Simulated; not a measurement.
# AlGaN2: pulling the crystal apart

Aim: for AlGaN2, open the crystal across a (0 0 1) plane.

Method: DFT LDA, scalar-relativistic, plane waves, PAW.

## (1) The structure to begin with

It takes space group P-4m2 (No. 115, tetragonal). The conventional cell has a = 3.141 Å, b = 3.141 Å, c = 4.424 Å, α = 90.00°, β = 90.00°, γ = 90.00°. Around Al (site symmetry -4m2) lie 4 N at 1.89 Å. Around Ga (site symmetry -4m2) lie 4 N at 1.95 Å. N (site symmetry 2mm) has 2 Al at 1.89 Å and 2 Ga at 1.95 Å in its first shell of neighbours.

As a file:

```cif
data_structure
_symmetry_space_group_name_H-M 'P-4m2'
_symmetry_Int_Tables_number 115
_cell_length_a 3.1409
_cell_length_b 3.1409
_cell_length_c 4.4238
_cell_angle_alpha 90.000
_cell_angle_beta 90.000
_cell_angle_gamma 90.000
_cell_volume 43.64
loop_
_atom_site_label
_atom_site_type_symbol
_atom_site_symmetry_multiplicity
_atom_site_Wyckoff_symbol
_atom_site_fract_x
_atom_site_fract_y
_atom_site_fract_z
_atom_site_occupancy
Al1 Al 1 c 0.50000 0.50000 0.50000 1
Ga1 Ga 1 a 0.00000 0.00000 0.00000 1
N1 N 2 g 0.00000 0.50000 0.73826 1
```

It goes back to an entry of the Materials Project, which need not be the stable form.

The cell is taken as given, not relaxed at this level.

## (2) The reference cell

The cell is repeated 2 times, 8 atoms in all. The reference gives a free energy of -9943.7451 eV, pressure -4.97 GPa, largest force 0.197 eV/Å and gap on the mesh 2.86 eV. It was computed beforehand with the settings of the runs below.

## (3) Setting up pulling the crystal apart

The cut lies on the cell's a–b face, a (0 0 1) plane of area 9.87 Å², between layers 1.16 Å apart (N below, Ga above); the cell is 8.8 Å thick. Vector c is lengthened by d along the normal with the atoms' Cartesian places fixed: one unrelaxed cut per cell.

## (4) Point d = 1.00 Å

input.yaml reads:

```yaml
crystal:
  lattice:
    - [-3.1408770487, 0.0, 0.0]
    - [0.0, -3.1408770487, 0.0]
    - [0.0, 0.0, 9.84767588]
  atoms:
    - { symbol: Al, position: [0.5, 0.5, 0.7326436597] }
    - { symbol: Al, position: [0.5, 0.5, 0.2834170611] }
    - { symbol: Ga, position: [0.0, 0.0, 0.5080303604] }
    - { symbol: Ga, position: [0.0, 0.0, 0.0588037618] }
    - { symbol: "N", position: [0.5, 0.0, 0.8396785499] }
    - { symbol: "N", position: [0.5, 0.0, 0.3904519512] }
    - { symbol: "N", position: [0.0, 0.5, 0.6256087695] }
    - { symbol: "N", position: [0.0, 0.5, 0.1763821709] }
basis:
  ecutwfc: 420
kpoints:
  mp_grid: { grid: [7, 7, 3] }
hamiltonian:
  xc: lda
scf:
  occupations: { method: gaussian, width: 0.05 }
output:
  forces: true
  stress: true
  eigenvalues: true
```

Run with:

```bash
> dft run input.yaml --threads 2 --pin off --max-ram 5120MiB --backend cpu --events-out ev --progress --plain --runs-dir out
```

The program printed (excerpt; [...] marks lines left out):

```text
Warning: RAYON_NUM_THREADS=2 ignored (pool sized by the plan → 2); use --threads N
[...]
Pseudopotentials: kind: paw
Pseudopotential: Al, paw, valence charge 3, recommended cutoff 420 eV (normal), Al.paw
Pseudopotential: Ga, paw, valence charge 13, recommended cutoff 420 eV (normal), Ga.paw
Pseudopotential: N, paw, valence charge 5, recommended cutoff 420 eV (normal), N.paw
Functional definition: SPW92
[...]
Crystal: 8 atoms, lattice volume = 97.148 Å³
Basis set: ecut = 420 eV, 1913 PW (Γ)
Bands: 34, of which v1, the nominal top of the filled ones, is band 26 counted from 1 (25 counted from 0)
Symmetry: 4 space group operations
Space group: Pmm2 (ITA 25), of the structure as read, at distance tolerance 4.6e-5 Å
k-points: 32 of 147 (time reversal used)
[...]
SCF iter   1: F=—  HF=-9940.222648 eV  |F-HF|=—  |Δ(HF+E_count)|=         —  Δρ=1.60e-2  dr2=3.50e-1  ethr=1.77e-3  ⟨swp⟩=6.2  Hψ=4691  notcnv=0  defer=23
[...]
SCF iter   8: F=-9940.158852 eV  HF=-9940.158852 eV  |F-HF|=8.18e-8  |Δ(HF+E_count)|=   4.49e-7  Δρ=9.70e-6  dr2=7.37e-8  ethr=1.92e-10  ⟨swp⟩=8.1  Hψ=4788  notcnv=0
[...]
SCF converged after 8 iterations
Free energy (F): -9940.158852 eV
[...]
E sigma→0 (E₀):  -9940.157854 eV
Entropy (-TS):   -0.001996 eV (-0.250 meV/atom)
Fermi energy:    8.507522 eV
[...]
--- Forces (eV/Å), atoms counted from 1 ---
  atom   1  Al     0.00000000     0.00000000     2.12773770
  atom   2  Al     0.00000000     0.00000000     0.63934023
  atom   3  Ga     0.00000000     0.00000000     0.69565460
  atom   4  Ga     0.00000000     0.00000000    -2.77650894
  atom   5  N      0.00000000     0.00000000     2.00039781
  atom   6  N      0.00000000     0.00000000    -0.54865603
  atom   7  N      0.00000000     0.00000000    -1.08599648
  atom   8  N      0.00000000     0.00000000    -1.05190358
[...]
--- Stress (GPa, compression-positive) ---
       -4.990167       0.000000       0.000000
        0.000000      -4.584599       0.000000
        0.000000       0.000000     -19.527487
  P = ⅓ Tr σ = -9.7008 GPa (-97.008 kbar)
--- Band table (eV; the first three rows and the last of 32) ---
[...]
```

It took 4.9 s on 2 threads of Arm Neoverse V2, shared host; peak memory 0.36 GiB.

## (5) At d = 3.00 Å

input.yaml reads:

```yaml
crystal:
  lattice:
    - [-3.1408770487, 0.0, 0.0]
    - [0.0, -3.1408770487, 0.0]
    - [0.0, 0.0, 11.84767588]
  atoms:
    - { symbol: Al, position: [0.5, 0.5, 0.6089664648] }
    - { symbol: Al, position: [0.5, 0.5, 0.2355735745] }
    - { symbol: Ga, position: [0.0, 0.0, 0.4222700196] }
    - { symbol: Ga, position: [0.0, 0.0, 0.0488771293] }
    - { symbol: "N", position: [0.5, 0.0, 0.6979328508] }
    - { symbol: "N", position: [0.5, 0.0, 0.3245399605] }
    - { symbol: "N", position: [0.0, 0.5, 0.5200000787] }
    - { symbol: "N", position: [0.0, 0.5, 0.1466071884] }
basis:
  ecutwfc: 420
kpoints:
  mp_grid: { grid: [7, 7, 3] }
hamiltonian:
  xc: lda
scf:
  occupations: { method: gaussian, width: 0.05 }
output:
  forces: true
  stress: true
  eigenvalues: true
```

Run with:

```bash
> dft run input.yaml --threads 2 --pin off --max-ram 5120MiB --backend cpu --events-out ev --progress --plain --runs-dir out
```

The program printed (excerpt; [...] marks lines left out):

```text
[...]
SCF converged after 12 iterations
Free energy (F): -9937.673397 eV
[...]
E sigma→0 (E₀):  -9937.670440 eV
Entropy (-TS):   -0.005913 eV (-0.739 meV/atom)
Fermi energy:    4.981810 eV
[...]
--- Forces (eV/Å), atoms counted from 1 ---
  atom   1  Al     0.00000000     0.00000000     1.91893617
  atom   2  Al     0.00000000     0.00000000     0.67725680
  atom   3  Ga     0.00000000     0.00000000     0.57447808
  atom   4  Ga     0.00000000     0.00000000    -0.41829235
  atom   5  N      0.00000000     0.00000000    -1.52731856
  atom   6  N      0.00000000     0.00000000    -0.37116782
  atom   7  N      0.00000000     0.00000000    -0.94165255
  atom   8  N      0.00000000     0.00000000     0.08782191
[...]
--- Stress (GPa, compression-positive) ---
       -6.912940       0.000000       0.000000
        0.000000      -2.317444       0.000000
        0.000000       0.000000      -4.632052
  P = ⅓ Tr σ = -4.6208 GPa (-46.208 kbar)
--- Band table (eV; the first three rows and the last of 32) ---
[...]
```

Wall time 6.9 s (2 threads of Arm Neoverse V2, shared host); peak memory 0.38 GiB.

## (6) Point d = 0.50 Å

input.yaml reads:

```yaml
crystal:
  lattice:
    - [-3.1408770487, 0.0, 0.0]
    - [0.0, -3.1408770487, 0.0]
    - [0.0, 0.0, 9.34767588]
  atoms:
    - { symbol: Al, position: [0.5, 0.5, 0.7718322061] }
    - { symbol: Al, position: [0.5, 0.5, 0.2985768219] }
    - { symbol: Ga, position: [0.0, 0.0, 0.535204514] }
    - { symbol: Ga, position: [0.0, 0.0, 0.0619491298] }
    - { symbol: "N", position: [0.5, 0.0, 0.8845923103] }
    - { symbol: "N", position: [0.5, 0.0, 0.4113369261] }
    - { symbol: "N", position: [0.0, 0.5, 0.6590721019] }
    - { symbol: "N", position: [0.0, 0.5, 0.1858167177] }
basis:
  ecutwfc: 420
kpoints:
  mp_grid: { grid: [7, 7, 3] }
hamiltonian:
  xc: lda
scf:
  occupations: { method: gaussian, width: 0.05 }
output:
  forces: true
  stress: true
  eigenvalues: true
```

Run with:

```bash
> dft run input.yaml --threads 2 --pin off --max-ram 5120MiB --backend cpu --events-out ev --progress --plain --runs-dir out
```

The program printed (excerpt; [...] marks lines left out):

```text
Warning: RAYON_NUM_THREADS=2 ignored (pool sized by the plan → 2); use --threads N
[...]
[... 5 set-up lines as earlier in the session ...]
[...]
Crystal: 8 atoms, lattice volume = 92.216 Å³
Basis set: ecut = 420 eV, 1831 PW (Γ)
Bands: 34, of which v1, the nominal top of the filled ones, is band 26 counted from 1 (25 counted from 0)
[... 1 set-up line as earlier in the session ...]
Space group: Pmm2 (ITA 25), of the structure as read, at distance tolerance 4.5e-5 Å
k-points: 32 of 147 (time reversal used)
[...]
SCF iter   7: F=-9942.343385 eV  HF=-9942.343385 eV  |F-HF|=1.03e-7  |Δ(HF+E_count)|=   4.96e-7  Δρ=1.05e-5  dr2=8.65e-8  ethr=1.92e-10  ⟨swp⟩=8.0  Hψ=5328  notcnv=0
[...]
SCF converged after 7 iterations
Free energy (F): -9942.343385 eV
[...]
E sigma→0 (E₀):  -9942.343385 eV
Fermi energy:    9.042466 eV
[...]
--- Forces (eV/Å), atoms counted from 1 ---
  atom   1  Al     0.00000000     0.00000000     1.59167051
  atom   2  Al     0.00000000     0.00000000     0.55097045
  atom   3  Ga     0.00000000     0.00000000     0.49622873
  atom   4  Ga     0.00000000     0.00000000    -3.67323432
  atom   5  N      0.00000000     0.00000000     3.01099358
  atom   6  N      0.00000000     0.00000000    -0.38052885
  atom   7  N      0.00000000     0.00000000    -0.86508550
  atom   8  N      0.00000000     0.00000000    -0.73090466
[...]
--- Stress (GPa, compression-positive) ---
       -6.628651       0.000000       0.000000
        0.000000      -6.142857       0.000000
        0.000000       0.000000     -18.469593
  P = ⅓ Tr σ = -10.4137 GPa (-104.137 kbar)
--- Band table (eV; the first three rows and the last of 32) ---
[...]
```

Run time: 4.7 s. Hardware: 2 threads of Arm Neoverse V2, shared host; peak memory 0.35 GiB.

## (7) At d = 2.00 Å

input.yaml reads:

```yaml
crystal:
  lattice:
    - [-3.1408770487, 0.0, 0.0]
    - [0.0, -3.1408770487, 0.0]
    - [0.0, 0.0, 10.84767588]
  atoms:
    - { symbol: Al, position: [0.5, 0.5, 0.6651044312] }
    - { symbol: Al, position: [0.5, 0.5, 0.2572900764] }
    - { symbol: Ga, position: [0.0, 0.0, 0.4611972538] }
    - { symbol: Ga, position: [0.0, 0.0, 0.053382899] }
    - { symbol: "N", position: [0.5, 0.0, 0.762272241] }
    - { symbol: "N", position: [0.5, 0.0, 0.3544578862] }
    - { symbol: "N", position: [0.0, 0.5, 0.5679366215] }
    - { symbol: "N", position: [0.0, 0.5, 0.1601222667] }
basis:
  ecutwfc: 420
kpoints:
  mp_grid: { grid: [7, 7, 3] }
hamiltonian:
  xc: lda
scf:
  occupations: { method: gaussian, width: 0.05 }
output:
  forces: true
  stress: true
  eigenvalues: true
```

Run with:

```bash
> dft run input.yaml --threads 2 --pin off --max-ram 5120MiB --backend cpu --events-out ev --progress --plain --runs-dir out
```

The program printed (excerpt; [...] marks lines left out):

```text
[...]
SCF converged after 17 iterations
Free energy (F): -9938.106998 eV
[...]
E sigma→0 (E₀):  -9938.101727 eV
Entropy (-TS):   -0.010544 eV (-1.318 meV/atom)
Fermi energy:    6.375990 eV
[...]
--- Forces (eV/Å), atoms counted from 1 ---
  atom   1  Al     0.00000000     0.00000000     1.92504070
  atom   2  Al     0.00000000     0.00000000     0.64341045
  atom   3  Ga     0.00000000     0.00000000     0.63380418
  atom   4  Ga     0.00000000     0.00000000    -0.58075519
  atom   5  N      0.00000000     0.00000000    -0.73342883
  atom   6  N      0.00000000     0.00000000    -0.44638741
  atom   7  N      0.00000000     0.00000000    -1.06975975
  atom   8  N      0.00000000     0.00000000    -0.37186589
[...]
--- Stress (GPa, compression-positive) ---
       -7.489646       0.000000       0.000000
        0.000000      -2.212705       0.000000
        0.000000       0.000000      -8.324279
  P = ⅓ Tr σ = -6.0089 GPa (-60.089 kbar)
--- Band table (eV; the first three rows and the last of 32) ---
[...]
```

It took 8.3 s on 2 threads of Arm Neoverse V2, shared host; peak memory 0.37 GiB.

## (8) Point d = 6.00 Å

input.yaml reads:

```yaml
crystal:
  lattice:
    - [-3.1408770487, 0.0, 0.0]
    - [0.0, -3.1408770487, 0.0]
    - [0.0, 0.0, 14.84767588]
  atoms:
    - { symbol: Al, position: [0.5, 0.5, 0.4859236795] }
    - { symbol: Al, position: [0.5, 0.5, 0.187975504] }
    - { symbol: Ga, position: [0.0, 0.0, 0.3369495918] }
    - { symbol: Ga, position: [0.0, 0.0, 0.0390014162] }
    - { symbol: "N", position: [0.5, 0.0, 0.556914245] }
    - { symbol: "N", position: [0.5, 0.0, 0.2589660694] }
    - { symbol: "N", position: [0.0, 0.5, 0.4149331141] }
    - { symbol: "N", position: [0.0, 0.5, 0.1169849385] }
basis:
  ecutwfc: 420
kpoints:
  mp_grid: { grid: [7, 7, 3] }
hamiltonian:
  xc: lda
scf:
  occupations: { method: gaussian, width: 0.05 }
output:
  forces: true
  stress: true
  eigenvalues: true
  write_density: true
  write_potential: true
  elf: true
  volumetric_format: npy
```

Run with:

```bash
> dft run input.yaml --threads 2 --pin off --max-ram 5120MiB --backend cpu --events-out ev --progress --plain --runs-dir out
```

The program printed (excerpt; [...] marks lines left out):

```text
[...]
SCF converged after 14 iterations
Free energy (F): -9937.538076 eV
[...]
E sigma→0 (E₀):  -9937.535134 eV
Entropy (-TS):   -0.005885 eV (-0.736 meV/atom)
Fermi energy:    2.535159 eV
[...]
--- Forces (eV/Å), atoms counted from 1 ---
  atom   1  Al     0.00000000     0.00000000     1.92976755
  atom   2  Al     0.00000000     0.00000000     0.62667413
  atom   3  Ga     0.00000000     0.00000000     0.53092500
  atom   4  Ga     0.00000000     0.00000000    -0.29927844
  atom   5  N      0.00000000     0.00000000    -1.74898104
  atom   6  N      0.00000000     0.00000000    -0.31556079
  atom   7  N      0.00000000     0.00000000    -0.87871272
  atom   8  N      0.00000000     0.00000000     0.15517799
[...]
--- Stress (GPa, compression-positive) ---
       -5.655571       0.000000       0.000000
        0.000000      -1.800415       0.000000
        0.000000       0.000000      -3.099236
  P = ⅓ Tr σ = -3.5184 GPa (-35.184 kbar)
--- Band table (eV; the first three rows and the last of 32) ---
[...]
```

Wall time 14 s (2 threads of Arm Neoverse V2, shared host); peak memory 0.42 GiB.

Density in a lattice plane of the grid's cell (edges 3.14 and 14.85 Å, at 0.000 of the third edge), which holds Ga and N.

Ten even steps from '0' (0.00 e/Å³) to '9' (36.75 e/Å³):
```
000000
000000
000000
000000
000000
000000
000000
000000
000000
000000
000000
000000
900000
100000
000000
000000
000000
000000
910001
000000
```
Columns run along the first of these edges and rows up along the second, over one cell in 6 and 20 even steps from the bottom left corner. Atoms in the plane (fractional): Ga at (0.00, 0.34), Ga at (0.00, 0.04), N at (0.50, 0.56), N at (0.50, 0.26).

ELF in the same plane.

Values, 12 rows by 6 columns:
```
0.77 0.73 0.53 0.36 0.53 0.73
0.04 0.02 0.01 0.01 0.01 0.02
0.00 0.00 0.00 0.00 0.00 0.00
0.02 0.08 0.28 0.39 0.28 0.08
0.14 0.47 0.76 0.71 0.76 0.47
0.03 0.15 0.58 0.78 0.58 0.15
0.14 0.13 0.08 0.07 0.08 0.13
0.29 0.09 0.29 0.49 0.29 0.09
0.14 0.50 0.71 0.11 0.71 0.50
0.03 0.04 0.18 0.36 0.18 0.04
0.16 0.22 0.16 0.10 0.16 0.22
0.16 0.29 0.44 0.60 0.44 0.29
```
Columns run along the first of these edges and rows up along the second, over one cell in 6 and 12 even steps from the bottom left corner. Atoms in the plane (fractional): Ga at (0.00, 0.34), Ga at (0.00, 0.04), N at (0.50, 0.56), N at (0.50, 0.26).

Both are smooth fields of the valence electrons: close to the nuclei they are not physical.

The highest ELF values outside the cores: 0.92 on the N–Al line, 0.7 Å from N; 0.89 beside N, off the lines to its neighbours, 0.7 Å from N; 0.83 in the shell around N, 0.7 Å from N.

## (9) d = -0.30 Å

input.yaml reads:

```yaml
crystal:
  lattice:
    - [-3.1408770487, 0.0, 0.0]
    - [0.0, -3.1408770487, 0.0]
    - [0.0, 0.0, 8.54767588]
  atoms:
    - { symbol: Al, position: [0.5, 0.5, 0.8440700604] }
    - { symbol: Al, position: [0.5, 0.5, 0.3265214306] }
    - { symbol: Ga, position: [0.0, 0.0, 0.5852957455] }
    - { symbol: Ga, position: [0.0, 0.0, 0.0677471156] }
    - { symbol: "N", position: [0.5, 0.0, 0.9673836864] }
    - { symbol: "N", position: [0.5, 0.0, 0.4498350565] }
    - { symbol: "N", position: [0.0, 0.5, 0.7207564344] }
    - { symbol: "N", position: [0.0, 0.5, 0.2032078046] }
basis:
  ecutwfc: 420
kpoints:
  mp_grid: { grid: [7, 7, 3] }
hamiltonian:
  xc: lda
scf:
  occupations: { method: gaussian, width: 0.05 }
output:
  forces: true
  stress: true
  eigenvalues: true
```

Run with:

```bash
> dft run input.yaml --threads 2 --pin off --max-ram 5120MiB --backend cpu --events-out ev --progress --plain --runs-dir out
```

The program printed (excerpt; [...] marks lines left out):

```text
[...]
SCF converged after 7 iterations
Free energy (F): -9943.234729 eV
[...]
E sigma→0 (E₀):  -9943.234729 eV
Fermi energy:    10.122744 eV
[...]
--- Forces (eV/Å), atoms counted from 1 ---
  atom   1  Al     0.00000000     0.00000000    -0.88366115
  atom   2  Al     0.00000000     0.00000000    -0.36431026
  atom   3  Ga     0.00000000     0.00000000    -0.34616738
  atom   4  Ga     0.00000000     0.00000000     3.93804643
  atom   5  N      0.00000000     0.00000000    -3.51439853
  atom   6  N      0.00000000     0.00000000     0.58804121
  atom   7  N      0.00000000     0.00000000     0.21786285
  atom   8  N      0.00000000     0.00000000     0.36456728
[...]
--- Stress (GPa, compression-positive) ---
        7.656877       0.000000       0.000000
        0.000000      -1.481824       0.000000
        0.000000       0.000000       3.750037
  P = ⅓ Tr σ = 3.3084 GPa (33.084 kbar)
--- Band table (eV; the first three rows and the last of 32) ---
[...]
```

Run time: 3.9 s. Hardware: 2 threads of Arm Neoverse V2, shared host; peak memory 0.34 GiB.

## (10) At d = 0.25 Å

input.yaml reads:

```yaml
crystal:
  lattice:
    - [-3.1408770487, 0.0, 0.0]
    - [0.0, -3.1408770487, 0.0]
    - [0.0, 0.0, 9.09767588]
  atoms:
    - { symbol: Al, position: [0.5, 0.5, 0.7930418045] }
    - { symbol: Al, position: [0.5, 0.5, 0.3067815773] }
    - { symbol: Ga, position: [0.0, 0.0, 0.5499116909] }
    - { symbol: Ga, position: [0.0, 0.0, 0.0636514637] }
    - { symbol: "N", position: [0.5, 0.0, 0.9089005051] }
    - { symbol: "N", position: [0.5, 0.0, 0.4226402779] }
    - { symbol: "N", position: [0.0, 0.5, 0.6771831038] }
    - { symbol: "N", position: [0.0, 0.5, 0.1909228767] }
basis:
  ecutwfc: 420
kpoints:
  mp_grid: { grid: [7, 7, 3] }
hamiltonian:
  xc: lda
scf:
  occupations: { method: gaussian, width: 0.05 }
output:
  forces: true
  stress: true
  eigenvalues: true
  write_density: true
  write_potential: true
  elf: true
  volumetric_format: npy
```

Run with:

```bash
> dft run input.yaml --threads 2 --pin off --max-ram 5120MiB --backend cpu --events-out ev --progress --plain --runs-dir out
```

The program printed (excerpt; [...] marks lines left out):

```text
Warning: RAYON_NUM_THREADS=2 ignored (pool sized by the plan → 2); use --threads N
[...]
[... 5 set-up lines as earlier in the session ...]
[...]
Crystal: 8 atoms, lattice volume = 89.750 Å³
Basis set: ecut = 420 eV, 1759 PW (Γ)
Bands: 34, of which v1, the nominal top of the filled ones, is band 26 counted from 1 (25 counted from 0)
[... 2 set-up lines as earlier in the session ...]
k-points: 32 of 147 (time reversal used)
[...]
SCF iter   1: F=—  HF=-9943.327575 eV  |F-HF|=—  |Δ(HF+E_count)|=         —  Δρ=1.15e-2  dr2=1.23e-1  ethr=1.77e-3  ⟨swp⟩=6.5  Hψ=4756  notcnv=0  defer=8
[...]
SCF iter   7: F=-9943.291629 eV  HF=-9943.291629 eV  |F-HF|=2.29e-8  |Δ(HF+E_count)|=   1.82e-7  Δρ=4.85e-6  dr2=2.87e-8  ethr=1.92e-10  ⟨swp⟩=13.6  Hψ=7455  notcnv=0
[...]
SCF converged after 7 iterations
Free energy (F): -9943.291629 eV
[...]
E sigma→0 (E₀):  -9943.291629 eV
Fermi energy:    9.173009 eV
[...]
--- Forces (eV/Å), atoms counted from 1 ---
  atom   1  Al     0.00000000     0.00000000     0.82099487
  atom   2  Al     0.00000000     0.00000000     0.29540562
  atom   3  Ga     0.00000000     0.00000000     0.26884648
  atom   4  Ga    -0.00000000     0.00000000    -2.40559536
  atom   5  N      0.00000000     0.00000000     2.21245201
  atom   6  N     -0.00000000     0.00000000    -0.11485008
  atom   7  N     -0.00000000     0.00000000    -0.55034956
  atom   8  N     -0.00000000     0.00000000    -0.52687707
[...]
--- Stress (GPa, compression-positive) ---
       -7.584331       0.000000      -0.000000
        0.000000      -6.044219       0.000000
       -0.000000       0.000000     -12.807464
  P = ⅓ Tr σ = -8.8120 GPa (-88.120 kbar)
--- Band table (eV; the first three rows and the last of 32) ---
[...]
```

It took 5.5 s on 2 threads of Arm Neoverse V2, shared host; peak memory 0.36 GiB.

Density in a lattice plane of the grid's cell (edges 3.14 and 9.10 Å, at 0.000 of the third edge), which holds Ga and N.

Ten even steps from ' ' (0.03 e/Å³) to '@' (48.13 e/Å³):
```
                
                
                
                
                
                
                
..              
@@..          ..
..              
                
                
                
                
                
                
                
--              
%%..          ..
                
```
Columns run along the first of these edges and rows up along the second, over one cell in 8 and 20 even steps from the bottom left corner. Atoms in the plane (fractional): Ga at (0.00, 0.55), Ga at (0.00, 0.06), N at (0.50, 0.91), N at (0.50, 0.42).

ELF in the same plane.

Values, 12 rows by 6 columns:
```
0.15 0.54 0.73 0.03 0.73 0.54
0.03 0.26 0.71 0.80 0.71 0.26
0.04 0.04 0.12 0.24 0.12 0.04
0.17 0.16 0.09 0.04 0.09 0.16
0.02 0.15 0.19 0.17 0.19 0.15
0.07 0.19 0.66 0.79 0.66 0.19
0.16 0.51 0.71 0.03 0.71 0.51
0.03 0.19 0.65 0.81 0.65 0.19
0.05 0.05 0.09 0.17 0.09 0.05
0.20 0.18 0.11 0.05 0.11 0.18
0.06 0.12 0.20 0.18 0.20 0.12
0.12 0.22 0.61 0.74 0.61 0.22
```
Columns run along the first of these edges and rows up along the second, over one cell in 6 and 12 even steps from the bottom left corner. Atoms in the plane (fractional): Ga at (0.00, 0.55), Ga at (0.00, 0.06), N at (0.50, 0.91), N at (0.50, 0.42).

Both are smooth fields of the valence electrons: close to the nuclei they are not physical.

Maxima of ELF outside the ion cores: 0.90 on the N–Al line, 0.7 Å from N; 0.83 in the shell around N, 0.7 Å from N; 0.83 on the N–Ga line, 0.7 Å from N.

(Continued in part 2 of 2.)
